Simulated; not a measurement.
**CHBBrF (SMILES FB=CBr): single points off equilibrium**

Aim: energy, forces and dipole at a structure displaced at random from a GFN2-xTB minimum, from CCSD(T) and from density functionals.

Method: single points in def2-TZVPP; program: unnamed code, Gaussian basis.

Cores are frozen in the correlated methods. Filled d shells of the heavier atoms are correlated.

## Step 1: The starting structure

SMILES `FB=CBr`, 5 atoms, charge 0, spin multiplicity 1.

Atoms are counted from 1 here; the program's logs count them from 0.

Bond lengths: F1–B2 1.130 Å, B2–C3 1.528 Å, C3–Br4 2.091 Å, C3–H5 0.890 Å. Angles: F1–B2–C3 166.8°, B2–C3–Br4 123.6°, B2–C3–H5 115.1°, Br4–C3–H5 120.7°.

As a file:

| atom | x (Å) | y (Å) | z (Å) |
| --- | --- | --- | --- |
| F1 | -1.5598 | -1.2171 | 0.9519 |
| B2 | -0.8163 | -0.4608 | 0.5614 |
| C3 | 0.1191 | 0.4101 | -0.2767 |
| Br4 | 2.1018 | -0.1006 | -0.7029 |
| H5 | -0.1951 | 1.2183 | -0.4771 |

## Step 2: CCSD(T)/def2-TZVPP

The input, run/in.yaml:

```yaml
crystal:
  periodic: [false, false, false]
  atoms:
    - {symbol: F, position_ang: [-1.559800, -1.217100, 0.951900]}
    - {symbol: B, position_ang: [-0.816300, -0.460800, 0.561400]}
    - {symbol: C, position_ang: [0.119100, 0.410100, -0.276700]}
    - {symbol: Br, position_ang: [2.101800, -0.100600, -0.702900]}
    - {symbol: H, position_ang: [-0.195100, 1.218300, -0.477100]}
basis:
  gaussian: {orbitals: def2-TZVPP}
correlation: {method: ccsd_t}
output: {forces: true}
```

The command line of these runs was not kept.

The program printed, cut to the lines that bear on the results:

```text
Functional definition: HF
  name "HF"
  cite "Fock, Z. Phys. 61, 126 (1930) doi:10.1007/BF01340294"
  parent pbe
[...]
999 factors; integrals over basis functions are off by at most 9.9e-4 eV
[...]
mean field -74421.71506816 eV, -2734.9475839044 hartree, gradient 1.5e-6 eV, S^2 0.000000; 0 other end points of the search recorded, 0 dependent functions left out
12 core orbitals not correlated: weight in the atoms' cores, before any rotation towards them, 1.000 or more for the frozen orbitals, at most 0.000 for the correlated occupied ones
reference -74421.71506816 eV, -2734.9475839044 hartree; 16, 16 occupied and 127, 127 virtual orbitals, 999 factors
second order -20.69084838 eV of doubles, -0.00000000 eV of singles
cycle   1  -20.59065859 eV  change    1.0e-1 eV  update   9.6e-2
[...]
cycle  15  -21.15068109 eV  change    2.9e-7 eV  update   1.2e-6
perturbative correction -0.82164722 eV, -0.0301949784 hartree
[...]
working
working
Total energy: -74443.68739647 eV, -2735.7550520766 hartree
Atom 0 at    -1.559800    -1.217100     0.951900 Å, force    -8.697569    -8.634594     4.809096 eV/Å
Atom 1 at    -0.816300    -0.460800     0.561400 Å, force    11.670380    10.365782    -7.082971 eV/Å
Atom 2 at     0.119100     0.410100    -0.276700 Å, force     3.035690   -13.754794     4.638146 eV/Å
Atom 3 at     2.101800    -0.100600    -0.702900 Å, force    -2.615967     0.679364     0.694687 eV/Å
Atom 4 at    -0.195100     1.218300    -0.477100 Å, force    -3.392534    11.344242    -3.058959 eV/Å
Dipole moment:    -0.574402    -0.143438     0.288097 e Å
```

It took 2.7 min on 4 threads, shared host; peak memory 2 GiB.

## Step 3: PBE0-D4/def2-TZVPP

Changes to run/in.yaml since step 2:

```diff
@@ -10,3 +10,3 @@
   gaussian: {orbitals: def2-TZVPP}
-correlation: {method: ccsd_t}
-output: {forces: true}
+hamiltonian: {xc: pbe0, dispersion: d4}
+output: {forces: true, orbitals: {seedname: orbitals}}
```

The program printed, cut to the lines that bear on the results:

```text
Functional definition: PBE0
  name "PBE0"
  cite "Adamo & Barone, J. Chem. Phys. 110, 6158 (1999) doi:10.1063/1.478522"
  cite "Perdew, Burke & Ernzerhof, Phys. Rev. Lett. 77, 3865 (1996) doi:10.1103/PhysRevLett.77.3865"
[... 1 set-up line as earlier in the session ...]
[...]
977 factors; their error is unknown
[...]
mean field -74478.42601400 eV, -2737.0316727243 hartree, gradient 2.7e-5 eV, S^2 0.000000; 0 other end points of the search recorded, 0 dependent functions left out
[...]
reference -74478.42604098 eV, -2737.0316737157 hartree; 28, 28 occupied and 127, 127 virtual orbitals, 977 factors
Total energy: -74478.50639616 eV, -2737.0346267142 hartree
Atom 0 at    -1.559800    -1.217100     0.951900 Å, force    -8.255124    -8.187425     4.635195 eV/Å
Atom 1 at    -0.816300    -0.460800     0.561400 Å, force    11.508183    10.142146    -7.198821 eV/Å
Atom 2 at     0.119100     0.410100    -0.276700 Å, force     2.923942   -14.061472     4.928700 eV/Å
Atom 3 at     2.101800    -0.100600    -0.702900 Å, force    -2.819808     0.732331     0.732506 eV/Å
Atom 4 at    -0.195100     1.218300    -0.477100 Å, force    -3.357193    11.374421    -3.097580 eV/Å
Dipole moment:    -0.598481    -0.148505     0.306657 e Å
```

Run time: 1.8 s. Hardware: 4 threads, shared host; peak memory 0.32 GiB.

## Step 4: wB97M-V/def2-TZVPP

Changes to run/in.yaml since step 3:

```diff
@@ -10,3 +10,3 @@
   gaussian: {orbitals: def2-TZVPP}
-hamiltonian: {xc: pbe0, dispersion: d4}
-output: {forces: true, orbitals: {seedname: orbitals}}
+hamiltonian: {xc: {name: wB97M-V}}
+output: {forces: true}
```

The program printed, cut to the lines that bear on the results:

```text
Functional definition: wB97M-V
  name "wB97M-V"
  cite "Mardirossian & Head-Gordon, J. Chem. Phys. 144, 214110 (2016) doi:10.1063/1.4952647"
  cite "Becke, J. Chem. Phys. 107, 8554 (1997) doi:10.1063/1.475007"
  cite "Vydrov & Van Voorhis, J. Chem. Phys. 133, 244103 (2010) doi:10.1063/1.3521275"
  # Of w^i u^j: cxij and so on, Table III.
[...]
  gx(w, u) = 1 - cx + cx01*u + cx10*w
  gss(w, u) = css00 + css04*u^4 + css10*w + css20*w^2 + css43*w^4*u^3
  gos(w, u) = cos00 + cos10*w + (cos20 + cos21*u)*w^2 + (cos60 + cos61*u)*w^6
[...]
      + integral(e_c_pw_mod_opposite_spin*gos(b97_w_opposite, b97_u_opposite)) + vv10(b, c)
972 factors; their error is unknown
184 factors; integrals over basis functions are off by at most 7.3e-5 eV
[...]
mean field -74486.21360711 eV, -2737.3178614923 hartree, gradient 7.4e-5 eV, S^2 0.000000; 0 other end points of the search recorded, 0 dependent functions left out
[...]
reference -74486.21364961 eV, -2737.3178630544 hartree; 28, 28 occupied and 127, 127 virtual orbitals, 972 factors
Total energy: -74486.21364961 eV, -2737.3178630544 hartree
Atom 0 at    -1.559800    -1.217100     0.951900 Å, force    -8.369579    -8.287118     4.718043 eV/Å
Atom 1 at    -0.816300    -0.460800     0.561400 Å, force    11.619162    10.243289    -7.312624 eV/Å
Atom 2 at     0.119100     0.410100    -0.276700 Å, force     2.849469   -13.852786     4.925909 eV/Å
Atom 3 at     2.101800    -0.100600    -0.702900 Å, force    -2.781413     0.716283     0.720028 eV/Å
Atom 4 at    -0.195100     1.218300    -0.477100 Å, force    -3.317640    11.180331    -3.051356 eV/Å
Dipole moment:    -0.622423    -0.159699     0.325872 e Å
```

Run time: 5.5 s. Hardware: 4 threads, shared host; peak memory 0.41 GiB.

## Step 5: r2SCAN-D4/def2-TZVPP

Changes to run/in.yaml since step 4:

```diff
@@ -10,3 +10,3 @@
   gaussian: {orbitals: def2-TZVPP}
-hamiltonian: {xc: {name: wB97M-V}}
+hamiltonian: {xc: r2scan, dispersion: d4}
 output: {forces: true}
```

The program printed, cut to the lines that bear on the results:

```text
Functional definition: r2SCAN
  name "r2SCAN"
  cite "Furness, Kaplan, Ning, Perdew & Sun, J. Phys. Chem. Lett. 11, 8208 (2020) doi:10.1021/acs.jpclett.0c02405"
  cite "Furness, Kaplan, Ning, Perdew & Sun, J. Phys. Chem. Lett. 11, 9248 (2020) doi:10.1021/acs.jpclett.0c03077"
  parent r2scan
[...]
940 factors; their error is unknown
[...]
mean field -74488.78022899 eV, -2737.4121831066 hartree, gradient 1.1e-5 eV, S^2 0.000000; 0 other end points of the search recorded, 0 dependent functions left out
[...]
reference -74488.78023969 eV, -2737.4121835000 hartree; 28, 28 occupied and 127, 127 virtual orbitals, 940 factors
Total energy: -74488.80208273 eV, -2737.4129862170 hartree
Atom 0 at    -1.559800    -1.217100     0.951900 Å, force    -8.419302    -8.361264     4.687137 eV/Å
Atom 1 at    -0.816300    -0.460800     0.561400 Å, force    11.611836    10.246978    -7.143355 eV/Å
Atom 2 at     0.119100     0.410100    -0.276700 Å, force     2.667750   -13.889725     4.845429 eV/Å
Atom 3 at     2.101800    -0.100600    -0.702900 Å, force    -2.580774     0.685097     0.688630 eV/Å
Atom 4 at    -0.195100     1.218300    -0.477100 Å, force    -3.279510    11.318915    -3.077841 eV/Å
Dipole moment:    -0.602440    -0.149501     0.301785 e Å
```

It took 2.5 s on 4 threads, shared host; peak memory 0.18 GiB.

## Step 6: PBE-D4/def2-TZVPP

Changes to run/in.yaml since step 5:

```diff
@@ -10,3 +10,3 @@
   gaussian: {orbitals: def2-TZVPP}
-hamiltonian: {xc: r2scan, dispersion: d4}
+hamiltonian: {xc: pbe, dispersion: d4}
 output: {forces: true}
```

The log in run was not kept; the run's report gives a total energy of -74475.968465 eV.

Run time: 1.2 s. Hardware: 4 threads, shared host; peak memory 0.16 GiB.

## Step 7: CAM-B3LYP-D4/def2-TZVPP

Changes to run/in.yaml since step 6:

```diff
@@ -10,3 +10,3 @@
   gaussian: {orbitals: def2-TZVPP}
-hamiltonian: {xc: pbe, dispersion: d4}
+hamiltonian: {xc: {name: CAM-B3LYP}, dispersion: d4}
 output: {forces: true}
```

The log in run was not kept; the run's report gives a total energy of -74493.270082 eV.

Run time: 2 s. Hardware: 4 threads, shared host; peak memory 0.36 GiB.

## Step 8: wB97X-V/def2-TZVPP

Changes to run/in.yaml since step 7:

```diff
@@ -10,3 +10,3 @@
   gaussian: {orbitals: def2-TZVPP}
-hamiltonian: {xc: {name: CAM-B3LYP}, dispersion: d4}
+hamiltonian: {xc: {name: wB97X-V}}
 output: {forces: true}
```

The program printed, cut to the lines that bear on the results:

```text
Functional definition: wB97X-V
  name "wB97X-V"
  cite "Mardirossian & Head-Gordon, Phys. Chem. Chem. Phys. 16, 9904 (2014) doi:10.1039/C3CP54374A"
[... 2 set-up lines as earlier in the session ...]
[...]
      + integral(e_c_pw_opposite_spin*poly(b97_u_opposite, cos0, cos1)) + vv10(b, c)
977 factors; their error is unknown
184 factors; integrals over basis functions are off by at most 7.3e-5 eV
[...]
mean field -74483.44911626 eV, -2737.2162683273 hartree, gradient 4.1e-5 eV, S^2 0.000000; 0 other end points of the search recorded, 0 dependent functions left out
[...]
reference -74483.44911452 eV, -2737.2162682637 hartree; 28, 28 occupied and 127, 127 virtual orbitals, 977 factors
Total energy: -74483.44911452 eV, -2737.2162682637 hartree
Atom 0 at    -1.559800    -1.217100     0.951900 Å, force    -8.527338    -8.432697     4.827554 eV/Å
Atom 1 at    -0.816300    -0.460800     0.561400 Å, force    11.748117    10.341061    -7.417232 eV/Å
Atom 2 at     0.119100     0.410100    -0.276700 Å, force     3.064543   -14.070457     4.975173 eV/Å
Atom 3 at     2.101800    -0.100600    -0.702900 Å, force    -2.889102     0.745172     0.739572 eV/Å
Atom 4 at    -0.195100     1.218300    -0.477100 Å, force    -3.396221    11.416922    -3.125067 eV/Å
Dipole moment:    -0.631405    -0.157071     0.330522 e Å
```

It took 4.3 s on 4 threads, shared host; peak memory 0.4 GiB.

## Step 9: Comparison

| method | RMS force component (eV/Å) | RMS error against CCSD(T) (eV/Å) | angle to CCSD(T) forces (°) | dipole (D) |
| --- | --- | --- | --- | --- |
| CCSD(T) | 7.503 | reference | reference | 3.16 |
| PBE0-D4 | 7.455 | 0.225 | 1.7 | 3.31 |
| wB97M-V | 7.451 | 0.182 | 1.3 | 3.46 |
| r2SCAN-D4 | 7.453 | 0.163 | 1.2 | 3.32 |
| PBE-D4 | 7.574 | 0.101 | 0.5 | 3.13 |
| CAM-B3LYP-D4 | 7.404 | 0.277 | 2.0 | 3.39 |
| wB97X-V | 7.573 | 0.181 | 1.3 | 3.51 |

Energy less the free neutral atoms in their ground states at the same level (atoms from separate runs):

Differences are taken before rounding.

| method | rung | energy less atoms (kcal/mol) | from CCSD(T) (kcal/mol) |
| --- | --- | --- | --- |
| PBE-D4 | GGA | -405.3 | -35.3 |
| r2SCAN-D4 | meta-GGA | -391.0 | -21.1 |
| PBE0-D4 | hybrid | -390.2 | -20.2 |
| CAM-B3LYP-D4 | range-separated hybrid | -385.9 | -15.9 |
| wB97X-V | range-separated hybrid | -381.2 | -11.2 |
| wB97M-V | range-separated hybrid | -385.7 | -15.7 |
| Hartree-Fock | wavefunction | -259.2 | +110.8 |
| MP2 | wavefunction | -389.6 | -19.6 |
| CCSD | wavefunction | -359.6 | +10.4 |
| CCSD(T) | wavefunction | -370.0 | 0 |

Cost and force error (times from a shared host):

| method | time | RMS force error (eV/Å) |
| --- | --- | --- |
| CCSD(T) | 2.7 min | 0 |
| PBE0-D4 | 1.8 s | 0.225 |
| wB97M-V | 5.5 s | 0.182 |
| r2SCAN-D4 | 2.5 s | 0.163 |
| PBE-D4 | 1.2 s | 0.101 |
| CAM-B3LYP-D4 | 2 s | 0.277 |
| wB97X-V | 4.3 s | 0.181 |

## Step 10: Summary of results

| quantity | value |
| --- | --- |
| energy less free atoms, CCSD(T)/def2-TZVPP | -370.0 kcal/mol |
| RMS force component | 7.404 to 7.574 eV/Å over the methods |
| RMS force error | PBE0-D4 0.225, wB97M-V 0.182, r2SCAN-D4 0.163, PBE-D4 0.101, CAM-B3LYP-D4 0.277, wB97X-V 0.181 eV/Å |
| HOMO and LUMO, PBE0-D4 | -6.07 and -2.11 eV |
| T1 diagnostic | 0.012 |

What this shows: Against CCSD(T) the functionals' energies less atoms differ by -35.3 to -11.2 kcal/mol, PBE-D4 by -35.3 kcal/mol. The reference is not at the basis limit: in triple zeta CCSD(T) underbinds, which counts against methods that bind more; the gaps are no ranking. The forces of PBE-D4 come nearest to CCSD(T), those of CAM-B3LYP-D4 are farthest. Frozen-core CCSD(T) forces in triple zeta carry basis errors of their own, and this is one geometry, so small gaps rank nothing.
